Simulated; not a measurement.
# AlBFH₄NOSi: a spread of methods and bases, part 2 of 2

Gaussian basis; the settings change from run to run. Earlier steps stand in the parts before.

### Step 7. r2SCAN50/def2-TZVPP

This run has atoms shaken by 0.03 Å.

Input file in.yaml:

```yaml
crystal:
  periodic: [false, false, false]
  atoms:
    - {symbol: B, position_ang: [-0.821312, -1.405487, -0.608140]}
    - {symbol: N, position_ang: [-0.238191, -0.172195, -0.250031]}
    - {symbol: Si, position_ang: [1.074420, 0.205662, 0.886477]}
    - {symbol: O, position_ang: [0.884386, 1.849981, 0.585009]}
    - {symbol: Al, position_ang: [-0.469476, 1.559285, -0.511058]}
    - {symbol: F, position_ang: [-1.346301, 2.534176, -1.314389]}
    - {symbol: H, position_ang: [-0.457648, -2.425513, -0.209893]}
    - {symbol: H, position_ang: [-1.777866, -1.448283, -1.315558]}
    - {symbol: H, position_ang: [0.890753, -0.174099, 2.268168]}
    - {symbol: H, position_ang: [2.397226, -0.345708, 0.398443]}
basis:
  gaussian: {orbitals: def2-TZVPP}
hamiltonian: {xc: {name: r2SCAN50}}
output: {forces: true}
```

Command:

```
$ dft run in.yaml --threads 4 --pin off --events-out ev --progress --plain --max-ram 10444MiB
```

Log, shortened:

```text
Functional definition: r2SCAN50
  name "r2SCAN50"
  cite "Bursch, Neugebauer, Ehlert & Grimme, J. Chem. Phys. 156, 134105 (2022) doi:10.1063/5.0086040"
  cite "Furness, Kaplan, Ning, Perdew & Sun, J. Phys. Chem. Lett. 11, 8208 (2020) doi:10.1021/acs.jpclett.0c02405"
  cite "Furness, Kaplan, Ning, Perdew & Sun, J. Phys. Chem. Lett. 11, 9248 (2020) doi:10.1021/acs.jpclett.0c03077"
  parent r2scan
[...]
1581 factors; their error is unknown
[...]
mean field -21472.49679488 eV, -789.0997026308 hartree, gradient 2.3e-5 eV, S^2 0.000000; 0 other end points of the search recorded, 0 dependent functions left out
[...]
reference -21472.49680479 eV, -789.0997029949 hartree; 30, 30 occupied and 234, 234 virtual orbitals, 1581 factors
Total energy: -21472.49680479 eV, -789.0997029949 hartree
Atom 0 at    -0.821312    -1.405487    -0.608140 Å, force    -0.442954     1.119612    -0.175830 eV/Å
Atom 1 at    -0.238191    -0.172195    -0.250031 Å, force    -0.094407    -1.145341     0.393707 eV/Å
Atom 2 at     1.074420     0.205662     0.886477 Å, force     0.351200     1.105817    -1.781535 eV/Å
Atom 3 at     0.884386     1.849981     0.585009 Å, force    -0.824997    -1.195903    -0.337117 eV/Å
Atom 4 at    -0.469476     1.559285    -0.511058 Å, force     3.150757    -1.479380     2.544521 eV/Å
Atom 5 at    -1.346301     2.534176    -1.314389 Å, force    -1.847530     1.944925    -1.654211 eV/Å
Atom 6 at    -0.457648    -2.425513    -0.209893 Å, force     0.610432    -0.773696     0.481868 eV/Å
Atom 7 at    -1.777866    -1.448283    -1.315558 Å, force    -0.016113     0.205043    -0.177180 eV/Å
Atom 8 at     0.890753    -0.174099     2.268168 Å, force    -0.252990    -0.097823     0.431817 eV/Å
Atom 9 at     2.397226    -0.345708     0.398443 Å, force    -0.633396     0.316746     0.273959 eV/Å
Dipole moment:    -0.070130    -0.031958     0.018066 e Å
```

Run time: 8.5 s. Hardware: 4 threads of Arm Neoverse V2, shared host; peak memory 0.87 GiB.

Largest force 4.312 eV/Å, dipole 0.38 D.

### Step 8. wB97X/def2-TZVPP

This run has a grid of angular degree 47.

Input file in.yaml:

```yaml
crystal:
  periodic: [false, false, false]
  atoms:
    - {symbol: B, position_ang: [-0.853875, -1.447114, -0.587936]}
    - {symbol: N, position_ang: [-0.267194, -0.230194, -0.206631]}
    - {symbol: Si, position_ang: [1.087209, 0.177466, 0.855309]}
    - {symbol: O, position_ang: [0.896613, 1.810747, 0.584040]}
    - {symbol: Al, position_ang: [-0.435101, 1.546410, -0.470728]}
    - {symbol: F, position_ang: [-1.390624, 2.561792, -1.314798]}
    - {symbol: H, position_ang: [-0.422596, -2.485831, -0.162335]}
    - {symbol: H, position_ang: [-1.789568, -1.455807, -1.341000]}
    - {symbol: H, position_ang: [0.864719, -0.196403, 2.272231]}
    - {symbol: H, position_ang: [2.393417, -0.332264, 0.374848]}
basis:
  gaussian: {orbitals: def2-TZVPP, final_grid: {core_spheres: 20, valence_spheres: 16, degree: 47}}
hamiltonian: {xc: {name: wB97X}}
output: {forces: true}
```

Same command.

Log, shortened:

```text
Functional definition: wB97X
  name "wB97X"
  cite "Chai & Head-Gordon, J. Chem. Phys. 128, 084106 (2008) doi:10.1063/1.2834918"
  cite "Becke, J. Chem. Phys. 107, 8554 (1997) doi:10.1063/1.475007"
[...]
  # The coefficients of nought are those of the uniform gas.
[...]
      + exact_x_lr(omega)
[...]
      + integral(e_c_pw_opposite_spin*poly(b97_u_opposite, 1, cos1, cos2, cos3, cos4))
1437 factors; their error is unknown
328 factors; integrals over basis functions are off by at most 1.1e-5 eV
[...]
mean field -21477.67062786 eV, -789.2898374859 hartree, gradient 4.5e-5 eV, S^2 0.000000; 0 other end points of the search recorded, 0 dependent functions left out
[...]
reference -21477.67058398 eV, -789.2898358731 hartree; 30, 30 occupied and 234, 234 virtual orbitals, 1437 factors
Total energy: -21477.67058398 eV, -789.2898358731 hartree
Atom 0 at    -0.853875    -1.447114    -0.587936 Å, force    -0.046301    -0.116368    -0.028670 eV/Å
Atom 1 at    -0.267194    -0.230194    -0.206631 Å, force     0.076503     0.238634     0.044630 eV/Å
Atom 2 at     1.087209     0.177466     0.855309 Å, force     0.068581    -0.109983     0.063715 eV/Å
Atom 3 at     0.896613     1.810747     0.584040 Å, force    -0.036624    -0.020566    -0.028380 eV/Å
Atom 4 at    -0.435101     1.546410    -0.470728 Å, force     0.044601    -0.083073     0.042266 eV/Å
Atom 5 at    -1.390624     2.561792    -1.314798 Å, force    -0.057880     0.055546    -0.050597 eV/Å
Atom 6 at    -0.422596    -2.485831    -0.162335 Å, force    -0.007139     0.006625    -0.006907 eV/Å
Atom 7 at    -1.789568    -1.455807    -1.341000 Å, force     0.012280    -0.008715     0.010502 eV/Å
Atom 8 at     0.864719    -0.196403     2.272231 Å, force     0.020017     0.015382    -0.081878 eV/Å
Atom 9 at     2.393417    -0.332264     0.374848 Å, force    -0.074037     0.022518     0.035319 eV/Å
Dipole moment:     0.046770    -0.005309     0.037816 e Å
```

Wall time 9 s (4 threads of Arm Neoverse V2, shared host); peak memory 0.95 GiB.

Largest force 0.255 eV/Å, dipole 0.29 D.

### Step 9. BLYP/def2-TZVPD

This run has unrestricted orbitals, D4 dispersion.

in.yaml, as its differences from that of step 8:

```diff
@@ -14,4 +14,5 @@
 basis:
-  gaussian: {orbitals: def2-TZVPP, final_grid: {core_spheres: 20, valence_spheres: 16, degree: 47}}
-hamiltonian: {xc: {name: wB97X}}
+  gaussian: {orbitals: def2-TZVPD}
+magnetization: {spin_polarized: true, initial_magnetization: 0}
+hamiltonian: {xc: {name: BLYP}, dispersion: d4}
 output: {forces: true}
```

Launched as before.

Log, shortened:

```text
Functional definition: BLYP
  name "BLYP"
  cite "Becke, Phys. Rev. A 38, 3098 (1988) doi:10.1103/PhysRevA.38.3098"
  cite "Lee, Yang & Parr, Phys. Rev. B 37, 785 (1988) doi:10.1103/PhysRevB.37.785"
[...]
1468 factors; their error is unknown
[...]
mean field -21478.33615673 eV, -789.3142952207 hartree, gradient 2.0e-5 eV, S^2 0.000000; 0 other end points of the search recorded, 0 dependent functions left out
[...]
reference -21478.33661394 eV, -789.3143120230 hartree; 30, 30 occupied and 246, 246 virtual orbitals, 1468 factors
Total energy: -21478.88750187 eV, -789.3345567807 hartree
Atom 0 at    -0.853875    -1.447114    -0.587936 Å, force    -0.171302    -0.289122    -0.116511 eV/Å
Atom 1 at    -0.267194    -0.230194    -0.206631 Å, force    -0.146944    -0.232694    -0.101591 eV/Å
Atom 2 at     1.087209     0.177466     0.855309 Å, force     0.464588    -0.501932     0.411028 eV/Å
Atom 3 at     0.896613     1.810747     0.584040 Å, force     0.328700     0.677090     0.216052 eV/Å
Atom 4 at    -0.435101     1.546410    -0.470728 Å, force    -0.100212    -0.023336    -0.079019 eV/Å
Atom 5 at    -1.390624     2.561792    -1.314798 Å, force    -0.412021     0.436625    -0.363749 eV/Å
Atom 6 at    -0.422596    -2.485831    -0.162335 Å, force     0.010889    -0.020631     0.009626 eV/Å
Atom 7 at    -1.789568    -1.455807    -1.341000 Å, force    -0.015760    -0.008020    -0.012082 eV/Å
Atom 8 at     0.864719    -0.196403     2.272231 Å, force    -0.011560    -0.015460     0.058367 eV/Å
Atom 9 at     2.393417    -0.332264     0.374848 Å, force     0.053622    -0.022519    -0.022121 eV/Å
Dipole moment:     0.070004     0.010833     0.055319 e Å
```

Wall time 7.5 s (4 threads of Arm Neoverse V2, shared host); peak memory 0.52 GiB.

Largest force 0.798 eV/Å, dipole 0.43 D, ⟨S²⟩ 0.000.

### Step 10. PBE0/def2-mTZVP

Options: atoms shaken by 0.15 Å, D4 dispersion, high accuracy.

Input file in.yaml:

```yaml
crystal:
  periodic: [false, false, false]
  atoms:
    - {symbol: B, position_ang: [-0.838446, -1.523991, -0.472045]}
    - {symbol: N, position_ang: [-0.391757, -0.457834, -0.158967]}
    - {symbol: Si, position_ang: [1.298237, -0.002997, 0.895177]}
    - {symbol: O, position_ang: [0.936567, 1.601238, 0.505295]}
    - {symbol: Al, position_ang: [-0.387669, 1.657145, -0.496609]}
    - {symbol: F, position_ang: [-1.537823, 2.394956, -1.527036]}
    - {symbol: H, position_ang: [-0.369955, -2.782057, -0.243762]}
    - {symbol: H, position_ang: [-1.635929, -1.197875, -1.152744]}
    - {symbol: H, position_ang: [1.019036, -0.206097, 2.553669]}
    - {symbol: H, position_ang: [2.228899, -0.184723, 0.356310]}
basis:
  gaussian: {orbitals: def2-mTZVP}
hamiltonian: {xc: {name: PBE0}, dispersion: d4}
accuracy: high
output: {forces: true}
```

Same command.

Log, shortened:

```text
Functional definition: PBE0
  name "PBE0"
  cite "Adamo & Barone, J. Chem. Phys. 110, 6158 (1999) doi:10.1063/1.478522"
  cite "Perdew, Burke & Ernzerhof, Phys. Rev. Lett. 77, 3865 (1996) doi:10.1103/PhysRevLett.77.3865"
  parent pbe
[...]
2748 factors; integrals over basis functions are off by at most 1.4e-8 eV
[...]
mean field -21457.86380882 eV, -788.5619503115 hartree, gradient 2.6e-8 eV, S^2 0.000000; 0 other end points of the search recorded, 0 dependent functions left out
[...]
reference -21457.86381257 eV, -788.5619504494 hartree; 30, 30 occupied and 107, 107 virtual orbitals, 2748 factors
Total energy: -21458.07705303 eV, -788.5697868919 hartree
Atom 0 at    -0.838446    -1.523991    -0.472045 Å, force    -2.865355   -12.574468    -2.644113 eV/Å
Atom 1 at    -0.391757    -0.457834    -0.158967 Å, force     9.224590    13.901947     5.924336 eV/Å
Atom 2 at     1.298237    -0.002997     0.895177 Å, force   -19.623040     3.695658     9.086474 eV/Å
Atom 3 at     0.936567     1.601238     0.505295 Å, force     1.307336     1.346437     0.766970 eV/Å
Atom 4 at    -0.387669     1.657145    -0.496609 Å, force    -2.218680    -3.287751    -0.983059 eV/Å
Atom 5 at    -1.537823     2.394956    -1.527036 Å, force     1.619326    -0.398822     1.333518 eV/Å
Atom 6 at    -0.369955    -2.782057    -0.243762 Å, force    -0.860307     2.072983    -0.193088 eV/Å
Atom 7 at    -1.635929    -1.197875    -1.152744 Å, force    -3.285412    -1.072385    -2.392876 eV/Å
Atom 8 at     1.019036    -0.206097     2.553669 Å, force     0.830479     0.080555    -2.435148 eV/Å
Atom 9 at     2.228899    -0.184723     0.356310 Å, force    15.871062    -3.764154    -8.463014 eV/Å
Dipole moment:     0.578144     0.565527     0.237951 e Å
```

Wall time 7 s (4 threads of Arm Neoverse V2, shared host); peak memory 0.64 GiB.

Largest force 21.938 eV/Å, dipole 4.05 D.

### Step 11. All runs side by side

```
              level  charge  multiplicity               geometry  functions  energy (eV)    time
      PBE0-DH/6-31G       1             2                relaxed         70   -21442.131    16 s
         PBE0/6-31G       0             1                 shaken         70   -21448.067  0.95 s
     RPBE/def2-SVPD       0             3   shaken, point charge        166   -21461.003    22 s
    B2PLYP/def2-SVP       0             1  relaxed, point charge        112   -21453.129     6 s
   B2PLYP/6-31++G**       1             2                 shaken        146   -21450.965    27 s
r2SCAN50/def2-TZVPP       0             1                 shaken        264   -21472.497   8.5 s
   wB97X/def2-TZVPP       0             1                relaxed        264   -21477.671     9 s
    BLYP/def2-TZVPD       0             1                relaxed        276   -21478.888   7.5 s
    PBE0/def2-mTZVP       0             1                 shaken        137   -21458.077     7 s
```

### Step 12. Summary of results

What follows sums up all 2 parts.

| quantity | value |
| --- | --- |
| runs | 9 |
| quickest | PBE0/6-31G, 0.95 s |
| slowest | B2PLYP/6-31++G**, 27 s |
| spread of total energies, same state and geometry | 1.2 eV |
| dipole, same state and geometry | 0.29 to 0.43 D |

**Reading.** B2PLYP/6-31++G** took 28 times as long as PBE0/6-31G. The jobs differ in tasks and options as well as level. At the PBE0-D4/def2-TZVP geometry and in the same state, runs without warnings or point charges leave forces up to 0.80 eV/Å (BLYP/def2-TZVPD), against 21.9 eV/Å where the atoms were moved.
